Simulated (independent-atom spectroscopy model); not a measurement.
# Ti2O3: what X-rays and electrons would show

Ahead of a measurement on Ti2O3, estimate its core-loss edges, its fluorescence spectrum, its photoelectron survey and its X-ray refractive index.

The numbers are computed with independent-atom spectroscopy model (version 2): independent atoms, textbook formulas over atomic cross sections; no chemical shifts or fine structure; level and line energies, yields and scattering factors come from tables.

### Step 1. What is given

* formula: Ti2O3
* density: 4.574 g/cm³ (from a deposited cell)
* molar mass: 143.73 g/mol
* atoms per volume: 95.8 per nm³

| element | atoms (%) | mass (%) |
| --- | --- | --- |
| Ti | 40.0 | 66.6 |
| O | 60.0 | 33.4 |

### Step 2. EELS edges

Model: core-loss signal of a thin specimen = atoms x partial cross section (first Born, Dirac-Hartree-Slater continuum), each subshell from its own tabulated edge; single scattering, no white lines; K, p, d and f edges from 35 to 3200 eV, the lower partner alone where a pair is split widely.

Input values:

```json
{
  "elements": ["Ti", "O"],
  "counts": [2, 3],
  "density": 4.574,
  "beam_energy": 80,
  "collection_angle": 20,
  "window": 50
}
```

Units: density in g/cm³, beam_energy in keV, collection_angle in mrad, window in eV.

Values from the result record (blanks as "-"):

```text
status: converged
edge_element: ["Ti", "O"]
edge_name: ["L23", "K"]
edge_energy [eV]: [453.8, 532.0]
edge_cross_section [b]: [6090.4, 1277.2]
edge_signal [% of strongest]: [100.0, 31.456]
```

Spectrum (EELS), without widths or background.

```
Ti L23 453.8       100 ################################
   O K 532.0      31.5 ############
```
(bars on a logarithmic scale, % of the strongest)

### Step 3. Fluorescence lines

Model: primary fluorescence of a thick sample under monochromatic X-rays (Sherman equation, cascade cross sections of xraylib); no secondary enhancement or detector response; lines over 1 keV and 0.3 percent, close pairs merged; depth is the 1/e depth of the way in and out.

Input values:

```json
{
  "elements": ["Ti", "O"],
  "counts": [2, 3],
  "density": 4.574,
  "photon_energy": 17.479,
  "incidence_angle": 30,
  "take_off_angle": 60
}
```

Units: density in g/cm³, photon_energy in keV, incidence_angle in degrees, take_off_angle in degrees.

Values from the result record (blanks as "-"):

```text
status: converged
line_element: ["Ti", "Ti"]
line_name: ["Ka1+2", "Kb1+3"]
line_energy [keV]: [4.5089, 4.9318]
line_intensity [% of strongest]: [100.0, 15.7]
line_depth [um]: [15.508, 18.724]
```

Spectrum (XRF); heights are relative areas.

```
Ti Kα1+2 4.509       100 ################################
Ti Kβ1+3 4.932      15.7 #####
```
(% of the strongest)

### Step 4. Photoelectron survey

Model: photoelectron survey: area = atoms x Dirac-Hartree-Slater cross section x dipole angular factor (unpolarised) x TPP-2M path with the stated gap; tabulated elemental binding energies, no chemical shifts, flat transmission; full shells over 14 eV, above 150 eV kinetic energy and 1 percent.

Input values:

```json
{
  "elements": ["Ti", "O"],
  "counts": [2, 3],
  "density": 4.574,
  "photon_energy": 1486.7,
  "source_analyser_angle": 54.7,
  "valence_electrons": 26,
  "tpp_gap_parameter": 0.0
}
```

Units: density in g/cm³, photon_energy in eV, source_analyser_angle in degrees, tpp_gap_parameter in eV.

Values from the result record (blanks as "-"):

```text
status: converged
peak_element: ["Ti", "Ti", "Ti", "Ti", "O", "Ti"]
peak_orbital: ["3p", "3s", "2p3/2", "2p1/2", "1s", "2s"]
peak_binding [eV]: [32.6, 58.7, 453.8, 460.2, 532.0, 560.9]
peak_area [% of strongest]: [20.563, 11.876, 100.0, 51.386, 80.839, 59.251]
```

With kinetic energies (work function left out):

| peak | binding (eV) | kinetic (eV) | area (%) |
| --- | --- | --- | --- |
| Ti 3p | 32.6 | 1454.1 | 20.6 |
| Ti 3s | 58.7 | 1428.0 | 11.9 |
| Ti 2p3/2 | 453.8 | 1032.9 | 100 |
| Ti 2p1/2 | 460.2 | 1026.5 | 51.4 |
| O 1s | 532.0 | 954.7 | 80.8 |
| Ti 2s | 560.9 | 925.8 | 59.3 |

Spectrum (XPS), without widths or background.

```
   Ti 3p 32.60      20.6 #######
   Ti 3s 58.70      11.9 ####
Ti 2p3/2 453.8       100 ################################
Ti 2p1/2 460.2      51.4 ################
    O 1s 532.0      80.8 ##########################
   Ti 2s 560.9      59.3 ###################
```
(% of the strongest)

### Step 5. X-ray refractive index

Model: refractive index n = 1 - delta + i beta from Henke atomic scattering factors, independent atoms (rough under about 100 eV); 1/e length of the intensity, critical angle sqrt(2 delta) where beta is under 0.3 delta.

Input values:

```json
{
  "elements": ["Ti", "O"],
  "counts": [2, 3],
  "density": 4.574,
  "photon_energy": [757.0, 929.7, 989.0, 2984.3, 4420.0, 4510.8, 8047.8, 9960.0, 12398.4, 22162.9]
}
```

Units: density in g/cm³, photon_energy in eV.

Values from the result record (blanks as "-"):

```text
status: converged
delta: [0.0014263, 0.0010135, 0.00090593, 9.9073e-05, 4.3378e-05, 4.1422e-05, 1.3996e-05, 9.1702e-06, 5.9147e-06, 1.8402e-06]
beta: [0.00063704, 0.00031447, 0.00025312, 4.4844e-06, 1.0163e-06, 9.407e-07, 7.8238e-07, 3.5033e-07, 1.5141e-07, 1.5632e-08]
attenuation_length [um]: [0.20459, 0.33747, 0.39412, 7.3724, 21.963, 23.252, 15.67, 28.276, 52.557, 284.78]
critical_angle [deg]: ["-", "-", 2.4388, 0.80652, 0.53367, 0.5215, 0.30314, 0.24537, 0.19706, 0.10992]
electron_density [1/A^3]: 1.3026
```

The same by photon energy:

| energy (eV) | λ (nm) | δ | β | β/δ | 1/e length (μm) |
| --- | --- | --- | --- | --- | --- |
| 757.00 | 1.638 | 0.00143 | 6.37e-04 | 0.45 | 0.205 |
| 929.70 | 1.334 | 0.00101 | 3.14e-04 | 0.31 | 0.337 |
| 989.00 | 1.254 | 9.06e-04 | 2.53e-04 | 0.28 | 0.394 |
| 2984.3 | 0.4155 | 9.91e-05 | 4.48e-06 | 0.045 | 7.37 |
| 4420.0 | 0.2805 | 4.34e-05 | 1.02e-06 | 0.023 | 22.0 |
| 4510.8 | 0.2749 | 4.14e-05 | 9.41e-07 | 0.023 | 23.3 |
| 8047.8 | 0.1541 | 1.40e-05 | 7.82e-07 | 0.056 | 15.7 |
| 9960.0 | 0.1245 | 9.17e-06 | 3.50e-07 | 0.038 | 28.3 |
| 12398 | 0.1000 | 5.91e-06 | 1.51e-07 | 0.026 | 52.6 |
| 22163 | 0.05594 | 1.84e-06 | 1.56e-08 | 0.0085 | 285 |

### Step 6. Outcome

| quantity | value |
| --- | --- |
| strongest loss edge | Ti L23, 453.8 eV |
| strongest fluorescence line | Ti Kα1+2, 4.509 keV |
| depth of that line | 15.5 μm |
| strongest photoelectron peak | Ti 2p3/2, 453.8 eV |
| δ, β at 22163 eV | 1.84e-06, 1.56e-08 |
| 1/e length at 22163 eV | 285 μm |
| critical angle there | 0.110° |

The strongest feature of the loss spectrum is Ti L23 at 453.8 eV. With 40 % of the atoms, Ti carries 76 % of the listed signal. The strongest feature of the fluorescence is Ti Kα1+2 at 4.509 keV. With 40 % of the atoms, Ti carries 100 % of the listed signal. O shows nothing within the model's range and threshold. The strongest feature of the survey is Ti 2p3/2 at 453.8 eV. With 40 % of the atoms, Ti carries 75 % of the listed signal. O 1s follows closely at 81 %. The 2s peaks of N, O and F are left out. From 757.0 to 22163 eV the 1/e length grows by a factor of 1400. Bonding is absent from the model, so shifts and fine structure near edges are missing.
